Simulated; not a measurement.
# Gd2MoGeO8 (I-4): melt, quench and glass, part 3 of 4

Aim: pack the atoms of Gd2MoGeO8 (I-4) at random at 1.08 times the crystal's volume, melt them at 3300 K, quench, and relax to a glass.

DFT PBEsol, scalar-relativistic, plane waves, PAW.

## (14) Relaxing the quenched cell, volume free

Contents of input.yaml:

```yaml
crystal:
  lattice:
    - [5.3968952082, 0.0, 0.0]
    - [0.0, 5.3968952082, 0.0]
    - [0.0, 0.0, 5.3968952082]
  atoms:
    - { symbol: Gd, position: [0.0749838587, 0.7451496756, 0.8620310373], spin: 7.495 }
    - { symbol: Gd, position: [0.5604954483, 0.7457009766, 0.3323816039], spin: 7.495 }
    - { symbol: Ge, position: [0.564218351, 0.2656265403, 0.8494005441] }
    - { symbol: Mo, position: [0.0677215685, 0.2754160603, 0.4383511826] }
    - { symbol: O, position: [0.7611394271, 0.1432939493, 0.6308299317] }
    - { symbol: O, position: [0.9055692235, 0.590347305, 0.5096916359] }
    - { symbol: O, position: [0.9884121176, 0.0978196446, 0.1912759352] }
    - { symbol: O, position: [0.5279136947, 0.0455281045, 0.0787178338] }
    - { symbol: O, position: [0.2789551434, 0.0089498761, 0.5544167711] }
    - { symbol: O, position: [0.7272959152, 0.5114413178, 0.0256091844] }
    - { symbol: O, position: [0.2473396333, 0.4746349926, 0.2501967774] }
    - { symbol: O, position: [0.3169528095, 0.4442316694, 0.7407872647] }
basis:
  ecutwfc: 420
kpoints:
  mp_grid: { grid: [1, 1, 1] }
hamiltonian:
  xc: pbesol
scf:
  occupations: { method: gaussian, width: 0.05 }
  lower_state_search: "off"
output:
  forces: true
  stress: true
  eigenvalues: true
  populations: true
  hubbard: { sites: [{ species: Gd, l: f }] }
magnetization:
  spin_polarized: true
relax:
  adjacent_minimum: "off"
  f_tol: 0.05
  max_steps: 45
  cell: { stress_tol: 0.3, fix: [shape] }
```

The run is started by

```
$ dft run input.yaml --threads 8 --pin off --max-ram 14336MiB --backend cpu --events-out ev --progress --plain --runs-dir out
```

The log of the run (excerpt; [...] marks lines left out):

```text
Warning: RAYON_NUM_THREADS=8 ignored (pool sized by the plan → 8); use --threads N
Gd: projections on atomic orbitals take those of the free atom [Kr 4d10] 4f7 5s2 5p6 5d1 6s2, of charge +0.00 (hamiltonian.pseudopotentials.projection_atoms); the dataset's partial waves leave at most 2.5e-4 of an orbital's norm unspanned inside its sphere
[...]
Pseudopotentials: kind: paw
Pseudopotential: Gd, paw, valence charge 18, recommended cutoff 420 eV (normal), Gd.paw
[...]
spin=Collinear: Resta preconditioning applied to the charge; magnetization (m = ρ↑ − ρ↓) channel mixes plain (no charge-response kernel on spin).
[...]
SCF iter   4: F=—  HF=-32103.179614 eV  |F-HF|=—  |Δ(HF+E_count)|=   2.14e-2  Δρ=6.10e-4 (↑5.64e-4 ↓6.10e-4)  dr2=2.18e-3  dr2_m=4.67e-5  M=14.000 μB ∫|m|=14.034 μB  β_m=0.62  ethr=8.69e-5  ⟨swp⟩=2.0  Hψ=272  notcnv=0
```

## (15) The log goes on: the quenched cell relaxed, volume free

The log, continued:

```text
SCF iter   5: F=—  HF=-32103.179540 eV  |F-HF|=—  |Δ(HF+E_count)|=   7.42e-5  Δρ=3.73e-4 (↑3.27e-4 ↓3.73e-4)  dr2=7.54e-4  dr2_m=1.30e-5  M=14.000 μB ∫|m|=14.034 μB  β_m=0.68  ethr=1.94e-6  ⟨swp⟩=2.0  Hψ=203  notcnv=0
SCF iter   6: F=—  HF=-32103.179524 eV  |F-HF|=—  |Δ(HF+E_count)|=   1.60e-5  Δρ=1.22e-4 (↑1.22e-4 ↓1.20e-4)  dr2=1.01e-4  dr2_m=8.73e-7  M=14.000 μB ∫|m|=14.034 μB  β_m=0.72  ethr=6.73e-7  ⟨swp⟩=2.0  Hψ=226  notcnv=0
SCF iter   7: F=—  HF=-32103.179531 eV  |F-HF|=—  |Δ(HF+E_count)|=   7.00e-6  Δρ=6.35e-5 (↑6.15e-5 ↓6.35e-5)  dr2=2.30e-5  dr2_m=2.99e-7  M=14.000 μB ∫|m|=14.034 μB  β_m=0.72  ethr=8.99e-8  ⟨swp⟩=2.0  Hψ=226  notcnv=0
SCF iter   8: F=—  HF=-32103.179533 eV  |F-HF|=—  |Δ(HF+E_count)|=   2.07e-6  Δρ=2.30e-5 (↑2.30e-5 ↓2.27e-5)  dr2=3.15e-6  dr2_m=4.55e-8  M=14.000 μB ∫|m|=14.034 μB  β_m=0.75  ethr=2.05e-8  ⟨swp⟩=2.5  Hψ=224  notcnv=0
SCF iter   9: F=-32103.179534 eV  HF=-32103.179534 eV  |F-HF|=8.93e-9  |Δ(HF+E_count)|=   1.13e-6  Δρ=9.04e-6 (↑9.04e-6 ↓8.88e-6)  dr2=5.31e-7  dr2_m=1.39e-9  M=14.000 μB ∫|m|=14.034 μB  ethr=1.07e-9  ⟨swp⟩=7.5  Hψ=683  notcnv=0
SCF 3 converged in 9 iterations: F = -32103.179534 eV  dr2 = 5.31e-7
relax step   3: F+E_penalty+E_count = -32103.17953449 eV  Δ(F+E_penalty+E_count) = -3.902e-1 eV  max|allowed force component| = 9.680e-1 eV/Å  Δτ_max = 0.1951 Å  P = +0.115 GPa  Ω = 148.978 Å³  energy of the carried Pulay correction = +3.377e-2 eV  fix = [alpha, beta, gamma, b/a, c/a]  reactions: b/a -8.102, c/a +5.210 GPa; alpha -1.077, beta +0.259, gamma +2.442 GPa/rad  (9 SCF iters, dr2 threshold 1.20e-6 eV, accepted)
[... from here on, the SCF cycles and remarks between the steps are left out ...]
relax step   4: F+E_penalty+E_count = -32103.49651361 eV  Δ(F+E_penalty+E_count) = -3.170e-1 eV  max|allowed force component| = 3.546e-1 eV/Å  Δτ_max = 0.2000 Å  P = +0.228 GPa  Ω = 146.268 Å³  energy of the carried Pulay correction = +4.532e-2 eV  fix = [alpha, beta, gamma, b/a, c/a]  reactions: b/a -9.550, c/a +6.092 GPa; alpha -1.727, beta -0.763, gamma +3.149 GPa/rad  (9 SCF iters, dr2 threshold 1.20e-6 eV, accepted)
relax step   5: F+E_penalty+E_count = -32103.53927896 eV  Δ(F+E_penalty+E_count) = -4.277e-2 eV  max|allowed force component| = 6.484e-1 eV/Å  Δτ_max = 0.2000 Å  P = +0.567 GPa  Ω = 146.599 Å³  energy of the carried Pulay correction = +4.390e-2 eV  fix = [alpha, beta, gamma, b/a, c/a]  reactions: b/a -11.284, c/a +5.801 GPa; alpha -1.335, beta -0.798, gamma +2.235 GPa/rad  (10 SCF iters, dr2 threshold 1.20e-6 eV, accepted)
relax step   6: F+E_penalty+E_count = -32103.59400938 eV  Δ(F+E_penalty+E_count) = -5.473e-2 eV  max|allowed force component| = 3.461e-1 eV/Å  Δτ_max = 0.1124 Å  P = +0.903 GPa  Ω = 146.127 Å³  energy of the carried Pulay correction = +4.592e-2 eV  fix = [alpha, beta, gamma, b/a, c/a]  reactions: b/a -10.251, c/a +5.329 GPa; alpha -1.874, beta -1.291, gamma +2.216 GPa/rad  (9 SCF iters, dr2 threshold 1.20e-6 eV, accepted)
relax step   7: F+E_penalty+E_count = -32103.59777790 eV  Δ(F+E_penalty+E_count) = -3.769e-3 eV  max|allowed force component| = 2.812e-1 eV/Å  Δτ_max = 0.0309 Å  P = -0.842 GPa  Ω = 146.581 Å³  energy of the carried Pulay correction = +4.397e-2 eV  fix = [alpha, beta, gamma, b/a, c/a]  reactions: b/a -10.441, c/a +5.402 GPa; alpha -2.347, beta -1.621, gamma +2.772 GPa/rad  (8 SCF iters, dr2 threshold 1.20e-6 eV, accepted)
relax step   8: F+E_penalty+E_count = -32103.59979666 eV  Δ(F+E_penalty+E_count) = -2.019e-3 eV  max|allowed force component| = 1.074e-1 eV/Å  Δτ_max = 0.1395 Å  P = +0.315 GPa  Ω = 145.959 Å³  energy of the carried Pulay correction = +4.665e-2 eV  fix = [alpha, beta, gamma, b/a, c/a]  (8 SCF iters, dr2 threshold 1.20e-6 eV, rejected (line search))
relax step   9: F+E_penalty+E_count = -32103.60999886 eV  Δ(F+E_penalty+E_count) = -1.222e-2 eV  max|allowed force component| = 2.908e-2 eV/Å  Δτ_max = 0.0248 Å  P = -0.029 GPa  Ω = 146.295 Å³  energy of the carried Pulay correction = +4.520e-2 eV  fix = [alpha, beta, gamma, b/a, c/a]  reactions: b/a -10.275, c/a +5.167 GPa; alpha -2.207, beta -1.504, gamma +2.266 GPa/rad  (12 SCF iters, accepted)
relax step  10: F+E_penalty+E_count = -32103.58695842 eV  Δ(F+E_penalty+E_count) = +2.304e-2 eV  max|allowed force component| = 2.902e-2 eV/Å  Δτ_max = 0.0000 Å  P = -0.410 GPa  Ω = 146.295 Å³  fix = [alpha, beta, gamma, b/a, c/a]  reactions: b/a -10.285, c/a +5.172 GPa; alpha -2.207, beta -1.512, gamma +2.267 GPa/rad  stress off target by 4.10e-1 GPa on what of the cell is left free  SCF on the basis re-selected at this cell (its energy is not comparable with the rows above)  (6 SCF iters)
relax step  11: F+E_penalty+E_count = -32103.58845281 eV  Δ(F+E_penalty+E_count) = -1.494e-3 eV  max|allowed force component| = 2.092e-2 eV/Å  Δτ_max = 0.0090 Å  P = -0.007 GPa  Ω = 145.983 Å³  energy of the carried Pulay correction = +1.168e-3 eV  fix = [alpha, beta, gamma, b/a, c/a]  reactions: b/a -10.242, c/a +5.121 GPa; alpha -2.323, beta -1.575, gamma +2.325 GPa/rad  (7 SCF iters, dr2 threshold 4.20e-7 eV, accepted)
iter 1 solved again at ethr=1.78e-7 eV; its pass at ethr=3.10e-3 eV (dr2=2.00e-4 eV) is discarded
SCF iter   1: F=—  HF=-32103.588453 eV  |F-HF|=—  |Δ(HF+E_count)|=         —  Δρ=4.33e-6 (↑4.33e-6 ↓4.12e-6)  dr2=1.23e-7  dr2_m=2.11e-9  M=14.000 μB ∫|m|=14.035 μB  β_m=0.30  ethr=1.78e-7  ⟨swp⟩=3.0  Hψ=1021  notcnv=0
eigensolver tolerance schedule: the retry pair's looser diagonalisation over-reported the residual by 1624.18 of it (diagonalisation noise at 0.10 of the residual, at the tolerance the schedule requests for it); recorded, not acted on — ethr = c·dr2/N_el stays at c = 1.0e-1
preconditioner: auto → Resta (q_TF=auto, 2.610 Å⁻¹)  ε∞=5.8  [insulator: Δε(μ)=2.097 eV  Ē_g=14.043 eV  σ=0.050 eV  W_gap=1.00  n_scr=32 (ndim 8)  ℏωp=30.7 eV  f_vac=0.038  D(μ)=0.00/eV (n_scr^D=0)  ε∞_Penn≈5.8]
spin=Collinear: Resta preconditioning applied to the charge; magnetization (m = ρ↑ − ρ↓) channel mixes plain (no charge-response kernel on spin).
SCF iter   2: F=—  HF=-32103.588454 eV  |F-HF|=—  |Δ(HF+E_count)|=   3.84e-7  Δρ=2.34e-6 (↑2.24e-6 ↓2.34e-6)  dr2=4.90e-8  dr2_m=8.29e-10  M=14.000 μB ∫|m|=14.035 μB  β_m=0.43  ethr=1.10e-10  ⟨swp⟩=3.0  Hψ=321  notcnv=0
SCF iter   3: F=—  HF=-32103.588454 eV  |F-HF|=—  |Δ(HF+E_count)|=   1.30e-8  Δρ=1.60e-6 (↑1.54e-6 ↓1.60e-6)  dr2=2.26e-8  dr2_m=2.41e-10  M=14.000 μB ∫|m|=14.035 μB  β_m=0.57  ethr=4.37e-11  ⟨swp⟩=1.5  Hψ=155  notcnv=0
SCF iter   4: F=—  HF=-32103.588454 eV  |F-HF|=—  |Δ(HF+E_count)|=   1.18e-8  Δρ=9.35e-7 (↑9.34e-7 ↓9.35e-7)  dr2=7.96e-9  dr2_m=1.02e-11  M=14.000 μB ∫|m|=14.035 μB  β_m=0.52  ethr=2.02e-11  ⟨swp⟩=2.0  Hψ=219  notcnv=0
SCF iter   5: F=-32103.588454 eV  HF=-32103.588454 eV  |F-HF|=7.28e-12  |Δ(HF+E_count)|=   1.13e-9  Δρ=3.74e-7 (↑3.74e-7 ↓3.52e-7)  dr2=7.17e-10  dr2_m=3.17e-11  M=14.000 μB ∫|m|=14.035 μB  ethr=3.86e-12  ⟨swp⟩=4.5  Hψ=477  notcnv=0
SCF 12 converged in 5 iterations: F = -32103.588454 eV  dr2 = 7.17e-10
relax step  12: F+E_penalty+E_count = -32103.58845357 eV  Δ(F+E_penalty+E_count) = -7.546e-7 eV  max|allowed force component| = 2.101e-2 eV/Å  Δτ_max = 0.0000 Å  P = -0.014 GPa  Ω = 145.983 Å³  fix = [alpha, beta, gamma, b/a, c/a]  reactions: b/a -10.242, c/a +5.121 GPa; alpha -2.323, beta -1.575, gamma +2.325 GPa/rad  stress off target by 1.42e-2 GPa on what of the cell is left free  SCF on the basis re-selected at this cell (its energy is not comparable with the rows above)  (5 SCF iters)
basis re-selected at this cell: Δ(F+E_penalty+E_count) = -7.546e-7 eV, ΔP = -0.007 GPa vs the last step (what re-selecting the basis moved, of the pressure what is left beyond the Pulay correction that the steps carried, after the strain that the cell walked since its last selection, with what the two solves' SCF thresholds leave and, on support functions, any second-order correction that the steps lacked; it is no measure of the basis error at this ecutwfc). This SCF's stress stands 1.42e-2 GPa from its target on what of the cell is left free (relax.cell.stress_tol is 3.00e-1 GPa) and its largest allowed force component is 2.10e-2 eV/Å (relax.f_tol is 5.00e-2 eV/Å): within both
SCF converged after 5 iterations
Magnetization: 14.0000 μB (63.0000 up, 49.0000 down)
Absolute magnetization: 14.0367 μB (∫|ρ↑−ρ↓|, with the PAW one-centre terms)
Spin contamination: 0.0139 ħ² per cell (⟨S²⟩ above its minimum at these occupations)
Per-site moments (μB) at R_I (Å): [(6.75901197412951, 0.9153726571863882), (6.75908650311593, 0.9154568203979557), (0.0011167433806531682, 0.735009695851318), (0.01100876602344972, 0.7236139195573426), (-0.0004615806829186266, 0.7447798947965782), (0.010554025042645906, 0.7903715288145389), (0.005428518240599434, 0.7378907573746736), (0.003591743087260636, 0.735009695851318), (0.005424676490567997, 0.7378306013853408), (0.004285675299778724, 0.7386137036817851), (-0.003499966683042123, 0.7236139195573426), (0.004284822485410025, 0.738601833824103)]
Free energy (F): -32103.588454 eV
Harris-Foulkes:  -32103.588454 eV  (|F-HF|=7.28e-12)
Internal energy: -32103.588454 eV  (E = F + TS)
E sigma→0 (E₀):  -32103.588454 eV
Fermi energy:    11.389757 eV
--- Per-component energies (eV) ---
  E_band       = -251.285782
  E_kinetic    = 2759.228700
  E_local      = -9682.768725  (includes V_loc(G=0)·N_el)
  E_nonlocal   = 1539.692254
  E_hartree    = 3821.185231
  E_xc         = -1302.965885
  E_vxc        = -1545.463059  (∫ρ·V_xc dr)
  E_paw        = -19041.238435  (= ΣΔE_a)
  E_vpaw       = -964.364674  (= ΣTr[D̂ρ^β])
  E_aug_tail   = 0.020006  (compensation charges beyond the density's cutoff)
  E_ewald      = -10199.473479
  E_core_change = 2.731880  (= ΣΔE_core)
  E_smearing   = -0.000000  (= −TS)
  E_closure    = 0.000000  (closes the sum)
  Σ components = -32103.588454   (vs F -32103.588454, Δ=0.00e0)
--- Forces (eV/Å), atoms counted from 1 ---
  atom   1  Gd    -0.00554143     0.00632420     0.00537302
  atom   2  Gd    -0.00345168     0.00744676     0.00758464
  atom   3  Ge    -0.00267550    -0.01382029     0.00279928
  atom   4  Mo    -0.00587316     0.00489867     0.00205143
  atom   5  O     -0.00128330     0.00456928    -0.00000903
  atom   6  O     -0.01411695    -0.02101340     0.01246878
  atom   7  O      0.00035752     0.01071000    -0.01077661
  atom   8  O     -0.00263000     0.01451102     0.00062696
  atom   9  O      0.01312379     0.00818604     0.00244116
  atom  10  O      0.00935161    -0.00744159    -0.01057245
  atom  11  O      0.00405370    -0.00787595    -0.00133669
  atom  12  O      0.00868857    -0.00648763    -0.01065282
  max |Σ_I F_I| component: 7.10e-6 eV/Å
--- Stress (GPa, compression-positive) ---
        5.107210      -2.324680       1.575108
       -2.324680     -10.256497       2.322656
        1.575108       2.322656       5.106754
  P = ⅓ Tr σ = -0.0142 GPa (-0.142 kbar)
--- Band table (eV) ---
  k-point 0 ↑: bands = ["-51.5782", "-32.3589", "-32.3223", "-25.9704", "-25.8215", "-25.7266", "-13.2749", "-13.2406", "-13.1926", "-13.0702", "-13.0176", "-10.5406", "-10.4432", "-10.2595", "-9.8464", "-9.7696", "-9.7564", "-8.0325", "-6.7312", "-6.5046", "-6.4683", "-6.0473", "-5.8076", "-5.5540", "-5.3204", "3.0921", "5.0235", "5.2060", "5.4470", "5.4739", "5.5814", "5.6830", "5.8251", "6.2329", "6.2717", "7.0117", "7.0886", "7.7693", "7.8656", "7.8985", "7.9214", "8.0494", "8.0857", "8.0993", "8.1286", "8.1395", "8.1976", "8.2317", "8.2442", "8.2743", "8.2919", "8.4190", "8.5043", "8.5630", "8.9071", "9.1178", "9.1794", "9.3467", "9.3786", "9.7139", "9.7256", "10.1657", "10.3413", "12.4986", "13.0905", "13.5866", "14.7781", "15.4837", "15.6510", "16.3570", "16.6486", "16.7198", "17.7464", "17.7604", "17.9428", "18.3155", "18.4074"]
  k-point 0 ↓: bands = ["-51.5626", "-29.3474", "-29.2968", "-25.9557", "-25.8026", "-25.7099", "-13.2733", "-13.2382", "-13.1904", "-13.0693", "-13.0167", "-8.9777", "-8.8519", "-8.5858", "-8.0474", "-7.7410", "-7.6548", "-7.6279", "-6.6832", "-6.4456", "-6.2168", "-5.7714", "-5.5646", "-5.1264", "-4.6668", "3.1383", "5.0926", "5.2570", "5.5408", "5.5711", "5.6611", "5.7544", "5.9159", "6.3548", "6.3616", "7.2108", "7.2820", "8.1289", "8.2944", "8.3866", "8.7537", "8.9038", "8.9879", "9.0894", "9.2978", "9.4287", "9.5910", "10.0702", "10.2247", "12.4382", "13.0136", "13.2451", "13.3287", "13.3405", "13.3806", "13.4185", "13.4257", "13.4307", "13.4614", "13.4828", "13.5163", "13.5272", "13.5859", "13.6243", "13.6366", "13.8649", "14.9829", "15.8163", "16.0689", "16.7308", "17.2723", "17.3649", "18.1651", "18.4891", "18.7942", "18.8108", "19.2591"]
--- Relaxed structure (10 steps of the walk, 9 accepted, 2 SCFs on fresh bases) ---
  F+E_penalty+E_count = -32103.58845357 eV   max|allowed force component| = 2.101e-2 eV/Å   (the final SCF, on the basis selected at the relaxed cell)
  cell:  # Å, volume = 145.9833 Å³
    - [5.2654361646757595, 1.501316018379719e-111, -7.042513375500852e-112]
    - [1.501316018379719e-111, 5.2654361646757595, 8.364152612443332e-112]
    - [-7.042513375500852e-112, 8.364152612443332e-112, 5.2654361646757595]
  atoms:
    - { symbol: Gd, position: [0.083556315443595, 0.7750195557978586, 0.8690930202600534] }
    - { symbol: Gd, position: [0.5879330146558059, 0.7749354392184734, 0.37346128322683614] }
    - { symbol: Ge, position: [0.5774274907394026, 0.28402532315027373, 0.8796489544301057] }
    - { symbol: Mo, position: [0.05693986007507528, 0.2653019470653295, 0.40011813743997027] }
    - { symbol: O, position: [0.7900491626605768, 0.11911626433300909, 0.6670963643750876] }
    - { symbol: O, position: [0.9223605931306657, 0.5754404250604417, 0.5347295132679303] }
    - { symbol: O, position: [0.9190707807407764, 0.031286998724520086, 0.19604579027574745] }
    - { symbol: O, position: [0.43287453687068755, 0.01434830203752827, 0.024202172623623164] }
    - { symbol: O, position: [0.2610519654022693, 0.03132328343199787, 0.5379216848546491] }
    - { symbol: O, position: [0.7554962825996474, 0.5049761589574627, 0.06703866608463786] }
    - { symbol: O, position: [0.2441717227363755, 0.4673963784687244, 0.21278024554715483] }
    - { symbol: O, position: [0.3900654657451227, 0.5049700358543807, 0.7015538697142044] }
--- Löwdin populations: 12 sites ---
  site symbol       q [e]    m [muB]
     0     Gd     16.9759     6.9436
     1     Gd     16.9759     6.9436
     2     Ge     12.5340     0.0015
     3     Mo     12.3005     0.0163
     4      O      6.6994     0.0032
     5      O      6.5556     0.0240
     6      O      6.5164     0.0129
     7      O      6.6641     0.0120
     8      O      6.5163     0.0129
     9      O      6.6789     0.0120
    10      O      6.4833    -0.0012
    11      O      6.6790     0.0120
  spilling = 0.003757 (of n_electrons = 112.000000)
--- Occupation matrices: 2 shells (Löwdin-built; ε = 2.00e-2, provisional) ---
  Gd0 f_4F: site group C1 (1)
  Gd0 f_4F up     Tr n = 6.9930  λ = 0.997 0.999 0.999 0.999 1.000 1.000 1.000  [7× z3 0.14 A(1.00)]
  Gd0 f_4F dn     Tr n = 0.1354  λ = 0.010 0.012 0.013 0.016 0.022 0.030 0.033  [7× z3 0.14 A(1.00)]
  Gd1 f_4F: site group C1 (1)
  Gd1 f_4F up     Tr n = 6.9930  λ = 0.997 0.999 0.999 0.999 1.000 1.000 1.000  [7× z3 0.14 A(1.00)]
  Gd1 f_4F dn     Tr n = 0.1354  λ = 0.010 0.012 0.013 0.016 0.022 0.030 0.033  [7× z3 0.14 A(1.00)]
  Tr n, λ and their labels are of the run-group-symmetrised matrices; stabiliser: 1 of 2 elements of G0×{1,Θ} (closed), max defect 8.3e-16 at τ = 4.2e-3
```

It took 11 s on 8 threads of Arm Neoverse V2, shared host; peak memory 0.45 GiB.

Step by step:

| step | energy from step 1 (eV/cell) | largest force component (eV/Å) | pressure (GPa) | volume (Å³) |
| --- | --- | --- | --- | --- |
| 1 | 0.0000 | 2.0406 | -1.09 | 157.19 |
| 2 | -0.9133 | 1.7731 | 0.82 | 151.25 |
| 3 | -1.3035 | 0.9680 | 0.11 | 148.98 |
| 4 | -1.6205 | 0.3546 | 0.23 | 146.27 |
| 5 | -1.6633 | 0.6484 | 0.57 | 146.60 |
| 6 | -1.7180 | 0.3461 | 0.90 | 146.13 |
| 7 | -1.7218 | 0.2812 | -0.84 | 146.58 |
| 8x | -1.7238 | 0.1074 | 0.31 | 145.96 |
| 9 | -1.7340 | 0.0291 | -0.03 | 146.30 |
| 10 | -1.7110 | 0.0290 | -0.41 | 146.30 |
| 11 | -1.7124 | 0.0209 | -0.01 | 145.98 |
| 12 | -1.7124 | 0.0210 | -0.01 | 145.98 |

Step 1 is the start. Steps 10, 12 repeat the geometry before on a plane-wave basis chosen anew for that cell, so the energy can jump there without any move; the table keeps such jumps. 1 step was tried and not accepted (8; marked x where the table lists them).

| input's cell | before | after | change |
| --- | --- | --- | --- |
| a (Å) | 5.397 | 5.265 | -2.4 % |
| b (Å) | 5.397 | 5.265 | -2.4 % |
| c (Å) | 5.397 | 5.265 | -2.4 % |
| volume (Å³/atom) | 13.10 | 12.17 | -7.1 % |

The atom that moved most is O8, by 0.60 Å, apart from the change of the cell.

(Continued in part 4 of 4.)
